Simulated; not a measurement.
# AsH+ (quartet): PBE, BLYP, r2SCAN, B97M-V, PBE0, B3LYP, wB97M-V, B2PLYP over vertical gaps between states, def2-QZVPP

Aim: run AsH+ (quartet) with these functionals over vertical gaps between states, and hold them against the top wave-function level at the same points.

Computed with an electronic-structure code, Gaussian basis. Level: def2-QZVPP, all electrons in the functionals, frozen cores in the correlation of double hybrids and RPA.

Plan: PBE, BLYP, r2SCAN, B97M-V, PBE0, B3LYP, wB97M-V, B2PLYP, at charge 1, quartet; charge 1, doublet; charge 1, sextet.

6 further runs of the same task are left out: 6 set aside as unsound or not needed.

## Step 1: The geometry

The geometry is a PBE0/def2-TZVP stationary point (not a proven minimum). No spin-orbit coupling is included. The filled d shell of As may be among the frozen orbitals whatever the setting's name suggests; the logs give the count.

2 atoms, charge 1, spin multiplicity 4.

Atoms are counted from 1 here; the program's logs count them from 0.

Bond lengths: As1–H2 1.641 Å.

No dispersion term is added; B97M-V, wB97M-V hold VV10 nonlocal correlation. B3LYP takes the VWN-RPA correlation.

The geometry shown and the zero of energy belong to the point charge 1, quartet. The yardstick, RCCSD(T), and other wave-function levels (R restricted, U unrestricted, valence and pair active spaces) come from earlier runs.

## Step 2: PBE, charge 1, quartet

Input file in.yaml:

```yaml
crystal:
  periodic: [false, false, false]
  atoms:
    - {symbol: As, position_ang: [0.000000, 0.000000, 0.000000]}
    - {symbol: H, position_ang: [0.000000, 0.000000, 1.641400]}
basis:
  gaussian: {orbitals: "def2-QZVPP.json"}
total_charge: 1
magnetization: {spin_polarized: true, initial_magnetization: 3}
hamiltonian: {xc: {name: PBE}}
output: {orbitals: {seedname: orbitals}}
```

Run with:

```console
$ dft run in.yaml --threads 1 --pin off --events-out ev --progress --plain --max-ram 2393MiB
```

Output:

```text
Functional definition: PBE
  name "PBE"
  cite "Perdew, Burke & Ernzerhof, Phys. Rev. Lett. 77, 3865 (1996) doi:10.1103/PhysRevLett.77.3865"
  parent pbe
  parameter kappa = 0.804
  parameter beta = 0.06672455060314922
  exchange = pbe_x(kappa = kappa, mu = beta*pi^2/3)
  correlation = pbe_c(beta = beta)
553 factors; their error is unknown
mean field evaluation 1: about -60836.1765 eV, gradient 1.0e1 eV
mean field evaluation 2: about -60836.4662 eV, gradient 1.0e1 eV
mean field evaluation 4: about -60836.7044 eV, gradient 2.5e-1 eV
mean field evaluation 8: about -60836.7017 eV, gradient 4.0e-2 eV
mean field -60836.70170659 eV, -2235.7075511196 hartree, gradient 3.7e-5 eV, S^2 3.752059; 0 other end points of the search recorded, 0 dependent functions left out
reference -60836.70174448 eV, -2235.7075525121 hartree; 18, 15 occupied and 101, 104 virtual orbitals, 553 factors
Total energy: -60836.70174448 eV, -2235.7075525121 hartree
```

Run time: 1.9 s. Hardware: 1 thread of Arm Neoverse V1, shared host.

From the report: ⟨S²⟩ of the determinant 3.752 (pure quartet: 3.75).

## Step 3: PBE, charge 1, doublet

in.yaml: that of step 2 with these lines changed.

```diff
@@ -8,3 +8,3 @@
 total_charge: 1
-magnetization: {spin_polarized: true, initial_magnetization: 3}
+magnetization: {spin_polarized: true, initial_magnetization: 1}
 hamiltonian: {xc: {name: PBE}}
```

The command is unchanged.

Output:

```text
Functional definition: PBE
  name "PBE"
  cite "Perdew, Burke & Ernzerhof, Phys. Rev. Lett. 77, 3865 (1996) doi:10.1103/PhysRevLett.77.3865"
  parent pbe
  parameter kappa = 0.804
  parameter beta = 0.06672455060314922
  exchange = pbe_x(kappa = kappa, mu = beta*pi^2/3)
  correlation = pbe_c(beta = beta)
553 factors; their error is unknown
mean field evaluation 1: about -60837.8296 eV, gradient 9.9e0 eV
mean field evaluation 2: about -60838.1314 eV, gradient 7.7e0 eV
mean field evaluation 4: about -60838.4391 eV, gradient 5.6e-1 eV
mean field evaluation 8: about -60838.4367 eV, gradient 8.3e-3 eV
mean field evaluation 16: about -60838.3097 eV, gradient 5.2e0 eV
mean field -60838.43670918 eV, -2235.7713112888 hartree, gradient 7.9e-5 eV, S^2 0.752967; 4 other end points of the search recorded, 0 dependent functions left out
reference -60838.43674363 eV, -2235.7713125550 hartree; 17, 16 occupied and 102, 103 virtual orbitals, 553 factors
Total energy: -60838.43674363 eV, -2235.7713125550 hartree
```

Run time: 3 s. Hardware: 1 thread of Arm Neoverse V1, shared host.

From the report: ⟨S²⟩ of the determinant 0.753 (pure doublet: 0.75).

From charge 1, quartet: -1.735 eV.

## Step 4: PBE, charge 1, sextet

in.yaml: that of step 3 with these lines changed.

```diff
@@ -8,3 +8,3 @@
 total_charge: 1
-magnetization: {spin_polarized: true, initial_magnetization: 1}
+magnetization: {spin_polarized: true, initial_magnetization: 5}
 hamiltonian: {xc: {name: PBE}}
```

The command is unchanged.

Output:

```text
Functional definition: PBE
  name "PBE"
  cite "Perdew, Burke & Ernzerhof, Phys. Rev. Lett. 77, 3865 (1996) doi:10.1103/PhysRevLett.77.3865"
  parent pbe
  parameter kappa = 0.804
  parameter beta = 0.06672455060314922
  exchange = pbe_x(kappa = kappa, mu = beta*pi^2/3)
  correlation = pbe_c(beta = beta)
553 factors; their error is unknown
mean field evaluation 1: about -60824.5802 eV, gradient 5.1e0 eV
mean field evaluation 2: about -60824.6972 eV, gradient 3.1e0 eV
mean field evaluation 4: about -60824.7332 eV, gradient 2.0e-1 eV
mean field evaluation 8: about -60824.7305 eV, gradient 5.6e-4 eV
mean field -60824.73054535 eV, -2235.2676190586 hartree, gradient 2.3e-5 eV, S^2 8.750933; 0 other end points of the search recorded, 0 dependent functions left out
reference -60824.73058536 eV, -2235.2676205288 hartree; 19, 14 occupied and 100, 105 virtual orbitals, 553 factors
Total energy: -60824.73058536 eV, -2235.2676205288 hartree
```

It took 1.8 s on 1 thread of Arm Neoverse V1, shared host.

From the report: ⟨S²⟩ of the determinant 8.751 (pure sextet: 8.75).

From charge 1, quartet: +11.971 eV.

## Step 5: BLYP, charge 1, quartet

in.yaml: that of step 4 with these lines changed.

```diff
@@ -8,4 +8,3 @@
 total_charge: 1
-magnetization: {spin_polarized: true, initial_magnetization: 5}
-hamiltonian: {xc: {name: PBE}}
-output: {orbitals: {seedname: orbitals}}
+magnetization: {spin_polarized: true, initial_magnetization: 3}
+hamiltonian: {xc: {name: BLYP}}
```

Same command.

Output:

```text
Functional definition: BLYP
  name "BLYP"
  cite "Becke, Phys. Rev. A 38, 3098 (1988) doi:10.1103/PhysRevA.38.3098"
  cite "Lee, Yang & Parr, Phys. Rev. B 37, 785 (1988) doi:10.1103/PhysRevB.37.785"
  parameter beta = 0.0042
  parameter a = 0.04918
  parameter b = 0.132
  parameter c = 0.2533
  parameter d = 0.349
  exchange = b88_x(beta = beta)
  correlation = lyp_c(a = a, b = b, c = c, d = d)
553 factors; their error is unknown
mean field evaluation 1: about -60846.7073 eV, gradient 1.0e1 eV
mean field evaluation 2: about -60847.0305 eV, gradient 1.0e1 eV
mean field evaluation 4: about -60847.2931 eV, gradient 2.4e-1 eV
mean field evaluation 8: about -60847.2905 eV, gradient 2.4e-2 eV
mean field -60847.29048926 eV, -2236.0966817056 hartree, gradient 2.4e-5 eV, S^2 3.751796; 0 other end points of the search recorded, 0 dependent functions left out
reference -60847.29072309 eV, -2236.0966902986 hartree; 18, 15 occupied and 101, 104 virtual orbitals, 553 factors
Total energy: -60847.29072309 eV, -2236.0966902986 hartree
```

Run time: 1.9 s. Hardware: 1 thread of Arm Neoverse V1, shared host.

From the report: ⟨S²⟩ of the determinant 3.752 (pure quartet: 3.75).

## Step 6: BLYP, charge 1, doublet

in.yaml: that of step 5 with these lines changed.

```diff
@@ -8,3 +8,3 @@
 total_charge: 1
-magnetization: {spin_polarized: true, initial_magnetization: 3}
+magnetization: {spin_polarized: true, initial_magnetization: 1}
 hamiltonian: {xc: {name: BLYP}}
```

Same command.

Output:

```text
Functional definition: BLYP
  name "BLYP"
  cite "Becke, Phys. Rev. A 38, 3098 (1988) doi:10.1103/PhysRevA.38.3098"
  cite "Lee, Yang & Parr, Phys. Rev. B 37, 785 (1988) doi:10.1103/PhysRevB.37.785"
  parameter beta = 0.0042
  parameter a = 0.04918
  parameter b = 0.132
  parameter c = 0.2533
  parameter d = 0.349
  exchange = b88_x(beta = beta)
  correlation = lyp_c(a = a, b = b, c = c, d = d)
553 factors; their error is unknown
mean field evaluation 1: about -60848.5655 eV, gradient 1.0e1 eV
mean field evaluation 2: about -60848.7897 eV, gradient 9.5e0 eV
mean field evaluation 4: about -60849.2486 eV, gradient 1.4e0 eV
mean field evaluation 8: about -60849.2575 eV, gradient 6.0e-2 eV
mean field evaluation 16: about -60849.2539 eV, gradient 3.2e-5 eV
mean field evaluation 32: about -60848.9255 eV, gradient 7.7e0 eV
mean field -60849.25392980 eV, -2236.1688368144 hartree, gradient 2.6e-5 eV, S^2 0.752121; 4 other end points of the search recorded, 0 dependent functions left out
reference -60849.25416990 eV, -2236.1688456380 hartree; 17, 16 occupied and 102, 103 virtual orbitals, 553 factors
Total energy: -60849.25416990 eV, -2236.1688456380 hartree
```

Wall time 3.3 s (1 thread of Arm Neoverse V1, shared host).

From the report: ⟨S²⟩ of the determinant 0.752 (pure doublet: 0.75).

From charge 1, quartet: -1.963 eV.

## Step 7: BLYP, charge 1, sextet

in.yaml: that of step 6 with these lines changed.

```diff
@@ -8,3 +8,3 @@
 total_charge: 1
-magnetization: {spin_polarized: true, initial_magnetization: 1}
+magnetization: {spin_polarized: true, initial_magnetization: 5}
 hamiltonian: {xc: {name: BLYP}}
```

The command is unchanged.

Output:

```text
Functional definition: BLYP
  name "BLYP"
  cite "Becke, Phys. Rev. A 38, 3098 (1988) doi:10.1103/PhysRevA.38.3098"
  cite "Lee, Yang & Parr, Phys. Rev. B 37, 785 (1988) doi:10.1103/PhysRevB.37.785"
  parameter beta = 0.0042
  parameter a = 0.04918
  parameter b = 0.132
  parameter c = 0.2533
  parameter d = 0.349
  exchange = b88_x(beta = beta)
  correlation = lyp_c(a = a, b = b, c = c, d = d)
553 factors; their error is unknown
mean field evaluation 1: about -60834.5922 eV, gradient 5.5e0 eV
mean field evaluation 2: about -60834.7258 eV, gradient 3.2e0 eV
mean field evaluation 4: about -60834.7649 eV, gradient 1.5e-1 eV
mean field evaluation 8: about -60834.7623 eV, gradient 8.0e-4 eV
mean field -60834.76227796 eV, -2235.6362784320 hartree, gradient 2.6e-5 eV, S^2 8.750611; 0 other end points of the search recorded, 0 dependent functions left out
reference -60834.76257145 eV, -2235.6362892176 hartree; 19, 14 occupied and 100, 105 virtual orbitals, 553 factors
Total energy: -60834.76257145 eV, -2235.6362892176 hartree
```

Run time: 2.2 s. Hardware: 1 thread of Arm Neoverse V1, shared host.

From the report: ⟨S²⟩ of the determinant 8.751 (pure sextet: 8.75).

From charge 1, quartet: +12.528 eV.

## Step 8: r2SCAN, charge 1, quartet

in.yaml: that of step 7 with these lines changed.

```diff
@@ -8,3 +8,3 @@
 total_charge: 1
-magnetization: {spin_polarized: true, initial_magnetization: 5}
-hamiltonian: {xc: {name: BLYP}}
+magnetization: {spin_polarized: true, initial_magnetization: 3}
+hamiltonian: {xc: {name: r2SCAN}}
```

Launched as before.

Output:

```text
Functional definition: r2SCAN
  name "r2SCAN"
  cite "Furness, Kaplan, Ning, Perdew & Sun, J. Phys. Chem. Lett. 11, 8208 (2020) doi:10.1021/acs.jpclett.0c02405"
  cite "Furness, Kaplan, Ning, Perdew & Sun, J. Phys. Chem. Lett. 11, 9248 (2020) doi:10.1021/acs.jpclett.0c03077"
  parent r2scan
  parameter k0 = 0.174
  parameter k1 = 0.065
  parameter a1 = 4.9479
  exchange = r2scan_x(k0 = k0, k1 = k1, a1 = a1)
  correlation = r2scan_c
553 factors; their error is unknown
mean field evaluation 1: about -60845.1291 eV, gradient 1.0e1 eV
mean field evaluation 2: about -60845.3956 eV, gradient 1.1e1 eV
mean field evaluation 4: about -60845.5933 eV, gradient 3.9e-1 eV
mean field evaluation 8: about -60845.5903 eV, gradient 5.4e-3 eV
mean field -60845.59027597 eV, -2236.0342000197 hartree, gradient 7.5e-5 eV, S^2 3.754453; 0 other end points of the search recorded, 0 dependent functions left out
reference -60845.59028975 eV, -2236.0342005258 hartree; 18, 15 occupied and 101, 104 virtual orbitals, 553 factors
Total energy: -60845.59028975 eV, -2236.0342005258 hartree
```

It took 3.6 s on 1 thread of Arm Neoverse V1, shared host.

From the report: ⟨S²⟩ of the determinant 3.754 (pure quartet: 3.75).

## Step 9: r2SCAN, charge 1, doublet

in.yaml: that of step 8 with these lines changed.

```diff
@@ -8,3 +8,3 @@
 total_charge: 1
-magnetization: {spin_polarized: true, initial_magnetization: 3}
+magnetization: {spin_polarized: true, initial_magnetization: 1}
 hamiltonian: {xc: {name: r2SCAN}}
```

Launched as before.

Output, cut to the lines that bear on the results:

```text
Functional definition: r2SCAN
  name "r2SCAN"
  cite "Furness, Kaplan, Ning, Perdew & Sun, J. Phys. Chem. Lett. 11, 8208 (2020) doi:10.1021/acs.jpclett.0c02405"
  cite "Furness, Kaplan, Ning, Perdew & Sun, J. Phys. Chem. Lett. 11, 9248 (2020) doi:10.1021/acs.jpclett.0c03077"
  parent r2scan
[...]
553 factors; their error is unknown
[...]
mean field -60847.11041951 eV, -2236.0900642642 hartree, gradient 2.1e-5 eV, S^2 0.756044; 4 other end points of the search recorded, 0 dependent functions left out
reference -60847.11043237 eV, -2236.0900647369 hartree; 17, 16 occupied and 102, 103 virtual orbitals, 553 factors
Total energy: -60847.11043237 eV, -2236.0900647369 hartree
```

Run time: 7.5 s. Hardware: 1 thread of Arm Neoverse V1, shared host.

From the report: ⟨S²⟩ of the determinant 0.756 (pure doublet: 0.75).

From charge 1, quartet: -1.520 eV.

## Step 10: r2SCAN, charge 1, sextet

in.yaml: that of step 9 with these lines changed.

```diff
@@ -8,3 +8,3 @@
 total_charge: 1
-magnetization: {spin_polarized: true, initial_magnetization: 1}
+magnetization: {spin_polarized: true, initial_magnetization: 5}
 hamiltonian: {xc: {name: r2SCAN}}
```

Launched as before.

Output:

```text
Functional definition: r2SCAN
  name "r2SCAN"
  cite "Furness, Kaplan, Ning, Perdew & Sun, J. Phys. Chem. Lett. 11, 8208 (2020) doi:10.1021/acs.jpclett.0c02405"
  cite "Furness, Kaplan, Ning, Perdew & Sun, J. Phys. Chem. Lett. 11, 9248 (2020) doi:10.1021/acs.jpclett.0c03077"
  parent r2scan
  parameter k0 = 0.174
  parameter k1 = 0.065
  parameter a1 = 4.9479
  exchange = r2scan_x(k0 = k0, k1 = k1, a1 = a1)
  correlation = r2scan_c
553 factors; their error is unknown
mean field evaluation 1: about -60834.0731 eV, gradient 4.8e0 eV
mean field evaluation 2: about -60834.1527 eV, gradient 4.6e0 eV
mean field evaluation 4: about -60834.1862 eV, gradient 2.2e-1 eV
mean field evaluation 8: about -60834.1821 eV, gradient 8.7e-4 eV
mean field -60834.18207660 eV, -2235.6149564255 hartree, gradient 1.5e-5 eV, S^2 8.751830; 0 other end points of the search recorded, 0 dependent functions left out
reference -60834.18209080 eV, -2235.6149569473 hartree; 19, 14 occupied and 100, 105 virtual orbitals, 553 factors
Total energy: -60834.18209080 eV, -2235.6149569473 hartree
```

Wall time 3.8 s (1 thread of Arm Neoverse V1, shared host).

From the report: ⟨S²⟩ of the determinant 8.752 (pure sextet: 8.75).

From charge 1, quartet: +11.408 eV.

## Step 11: B97M-V, charge 1, quartet

in.yaml: that of step 10 with these lines changed.

```diff
@@ -8,3 +8,3 @@
 total_charge: 1
-magnetization: {spin_polarized: true, initial_magnetization: 5}
-hamiltonian: {xc: {name: r2SCAN}}
+magnetization: {spin_polarized: true, initial_magnetization: 3}
+hamiltonian: {xc: {name: B97M-V}}
```

Launched as before.

Output, cut to the lines that bear on the results:

```text
Functional definition: B97M-V
  name "B97M-V"
  cite "Mardirossian & Head-Gordon, J. Chem. Phys. 142, 074111 (2015) doi:10.1063/1.4907719"
  cite "Becke, J. Chem. Phys. 107, 8554 (1997) doi:10.1063/1.475007"
  cite "Vydrov & Van Voorhis, J. Chem. Phys. 133, 244103 (2010) doi:10.1063/1.3521275"
  # Of w^i u^j: cxij and so on, Table III.
[...]
  gx(w, u) = cx00 + cx01*u + cx02*u^2 + (cx10 + cx11*u)*w
  gss(w, u) = css00 + css02*u^2 + css10*w + (css32*w^3 + css42*w^4)*u^2
  gos(w, u) = cos00 + cos01*u + cos03*u^3 + cos10*w + cos32*w^3*u^2
[...]
      + integral(e_c_pw_mod_opposite_spin*gos(b97_w_opposite, b97_u_opposite)) + vv10(b, c)
553 factors; their error is unknown
[...]
mean field -60834.37663015 eV, -2235.6221061367 hartree, gradient 4.0e-5 eV, S^2 3.752030; 0 other end points of the search recorded, 0 dependent functions left out
reference -60834.37668332 eV, -2235.6221080904 hartree; 18, 15 occupied and 101, 104 virtual orbitals, 553 factors
Total energy: -60834.37668332 eV, -2235.6221080904 hartree
```

Wall time 8.5 s (1 thread of Arm Neoverse V1, shared host).

From the report: ⟨S²⟩ of the determinant 3.752 (pure quartet: 3.75).

## Step 12: B97M-V, charge 1, doublet

in.yaml: that of step 11 with these lines changed.

```diff
@@ -8,3 +8,3 @@
 total_charge: 1
-magnetization: {spin_polarized: true, initial_magnetization: 3}
+magnetization: {spin_polarized: true, initial_magnetization: 1}
 hamiltonian: {xc: {name: B97M-V}}
```

Same command.

Output, cut to the lines that bear on the results:

```text
Functional definition: B97M-V
  name "B97M-V"
  cite "Mardirossian & Head-Gordon, J. Chem. Phys. 142, 074111 (2015) doi:10.1063/1.4907719"
  cite "Becke, J. Chem. Phys. 107, 8554 (1997) doi:10.1063/1.475007"
  cite "Vydrov & Van Voorhis, J. Chem. Phys. 133, 244103 (2010) doi:10.1063/1.3521275"
  # Of w^i u^j: cxij and so on, Table III.
[...]
  gx(w, u) = cx00 + cx01*u + cx02*u^2 + (cx10 + cx11*u)*w
  gss(w, u) = css00 + css02*u^2 + css10*w + (css32*w^3 + css42*w^4)*u^2
  gos(w, u) = cos00 + cos01*u + cos03*u^3 + cos10*w + cos32*w^3*u^2
[...]
      + integral(e_c_pw_mod_opposite_spin*gos(b97_w_opposite, b97_u_opposite)) + vv10(b, c)
553 factors; their error is unknown
[...]
mean field -60836.24493108 eV, -2235.6907649294 hartree, gradient 5.0e-5 eV, S^2 0.753990; 4 other end points of the search recorded, 0 dependent functions left out
reference -60836.24498037 eV, -2235.6907667406 hartree; 17, 16 occupied and 102, 103 virtual orbitals, 553 factors
Total energy: -60836.24498037 eV, -2235.6907667406 hartree
```

It took 11 s on 1 thread of Arm Neoverse V1, shared host.

From the report: ⟨S²⟩ of the determinant 0.754 (pure doublet: 0.75).

From charge 1, quartet: -1.868 eV.

## Step 13: B97M-V, charge 1, sextet

in.yaml: that of step 12 with these lines changed.

```diff
@@ -8,3 +8,3 @@
 total_charge: 1
-magnetization: {spin_polarized: true, initial_magnetization: 1}
+magnetization: {spin_polarized: true, initial_magnetization: 5}
 hamiltonian: {xc: {name: B97M-V}}
```

Same command.

Output, cut to the lines that bear on the results:

```text
Functional definition: B97M-V
  name "B97M-V"
  cite "Mardirossian & Head-Gordon, J. Chem. Phys. 142, 074111 (2015) doi:10.1063/1.4907719"
  cite "Becke, J. Chem. Phys. 107, 8554 (1997) doi:10.1063/1.475007"
  cite "Vydrov & Van Voorhis, J. Chem. Phys. 133, 244103 (2010) doi:10.1063/1.3521275"
  # Of w^i u^j: cxij and so on, Table III.
[...]
  gx(w, u) = cx00 + cx01*u + cx02*u^2 + (cx10 + cx11*u)*w
  gss(w, u) = css00 + css02*u^2 + css10*w + (css32*w^3 + css42*w^4)*u^2
  gos(w, u) = cos00 + cos01*u + cos03*u^3 + cos10*w + cos32*w^3*u^2
[...]
      + integral(e_c_pw_mod_opposite_spin*gos(b97_w_opposite, b97_u_opposite)) + vv10(b, c)
553 factors; their error is unknown
[...]
mean field -60822.30484506 eV, -2235.1784762170 hartree, gradient 1.7e-5 eV, S^2 8.751377; 0 other end points of the search recorded, 0 dependent functions left out
reference -60822.30490013 eV, -2235.1784782406 hartree; 19, 14 occupied and 100, 105 virtual orbitals, 553 factors
Total energy: -60822.30490013 eV, -2235.1784782406 hartree
```

Run time: 6 s. Hardware: 1 thread of Arm Neoverse V1, shared host.

From the report: ⟨S²⟩ of the determinant 8.751 (pure sextet: 8.75).

From charge 1, quartet: +12.072 eV.

## Step 14: PBE0, charge 1, quartet

in.yaml: that of step 13 with these lines changed.

```diff
@@ -8,3 +8,4 @@
 total_charge: 1
-magnetization: {spin_polarized: true, initial_magnetization: 5}
-hamiltonian: {xc: {name: B97M-V}}
+magnetization: {spin_polarized: true, initial_magnetization: 3}
+hamiltonian: {xc: {name: PBE0}}
+output: {orbitals: {seedname: orbitals}}
```

The command is unchanged.

Output:

```text
Functional definition: PBE0
  name "PBE0"
  cite "Adamo & Barone, J. Chem. Phys. 110, 6158 (1999) doi:10.1063/1.478522"
  cite "Perdew, Burke & Ernzerhof, Phys. Rev. Lett. 77, 3865 (1996) doi:10.1103/PhysRevLett.77.3865"
  parent pbe
  parameter a = 0.25
  parameter kappa = 0.804
  parameter beta = 0.06672455060314922
  exchange = (1 - a)*pbe_x(kappa = kappa, mu = beta*pi^2/3) + a*exact_x
  correlation = pbe_c(beta = beta)
622 factors; their error is unknown
mean field evaluation 1: about -60837.9865 eV, gradient 9.1e0 eV
mean field evaluation 2: about -60838.2188 eV, gradient 8.9e0 eV
mean field evaluation 4: about -60838.3305 eV, gradient 2.9e-1 eV
mean field evaluation 8: about -60838.4718 eV, gradient 1.3e-1 eV
mean field evaluation 16: about -60838.4718 eV, gradient 1.4e-5 eV
mean field -60838.47182070 eV, -2235.7726016133 hartree, gradient 1.4e-5 eV, S^2 3.753534; 0 other end points of the search recorded, 0 dependent functions left out
reference -60838.47184933 eV, -2235.7726026655 hartree; 18, 15 occupied and 101, 104 virtual orbitals, 622 factors
Total energy: -60838.47184933 eV, -2235.7726026655 hartree
```

Run time: 2.5 s. Hardware: 1 thread of Arm Neoverse V1, shared host.

From the report: ⟨S²⟩ of the determinant 3.754 (pure quartet: 3.75).

## Step 15: PBE0, charge 1, doublet

in.yaml: that of step 14 with these lines changed.

```diff
@@ -8,3 +8,3 @@
 total_charge: 1
-magnetization: {spin_polarized: true, initial_magnetization: 3}
+magnetization: {spin_polarized: true, initial_magnetization: 1}
 hamiltonian: {xc: {name: PBE0}}
```

Launched as before.

Output:

```text
Functional definition: PBE0
  name "PBE0"
  cite "Adamo & Barone, J. Chem. Phys. 110, 6158 (1999) doi:10.1063/1.478522"
  cite "Perdew, Burke & Ernzerhof, Phys. Rev. Lett. 77, 3865 (1996) doi:10.1103/PhysRevLett.77.3865"
  parent pbe
  parameter a = 0.25
  parameter kappa = 0.804
  parameter beta = 0.06672455060314922
  exchange = (1 - a)*pbe_x(kappa = kappa, mu = beta*pi^2/3) + a*exact_x
  correlation = pbe_c(beta = beta)
622 factors; their error is unknown
mean field evaluation 1: about -60839.6378 eV, gradient 8.1e0 eV
mean field evaluation 2: about -60839.8926 eV, gradient 6.0e0 eV
mean field evaluation 4: about -60839.9802 eV, gradient 2.6e-1 eV
mean field evaluation 8: about -60840.1204 eV, gradient 1.3e-1 eV
mean field evaluation 16: about -60838.9403 eV, gradient 5.4e0 eV
mean field -60840.12044860 eV, -2235.8331875713 hartree, gradient 4.8e-5 eV, S^2 0.754273; 1 other end points of the search recorded, 0 dependent functions left out
reference -60840.12047440 eV, -2235.8331885193 hartree; 17, 16 occupied and 102, 103 virtual orbitals, 622 factors
Total energy: -60840.12047440 eV, -2235.8331885193 hartree
```

It took 3.1 s on 1 thread of Arm Neoverse V1, shared host.

From the report: ⟨S²⟩ of the determinant 0.754 (pure doublet: 0.75).

From charge 1, quartet: -1.649 eV.

[end of part 1 of 2]
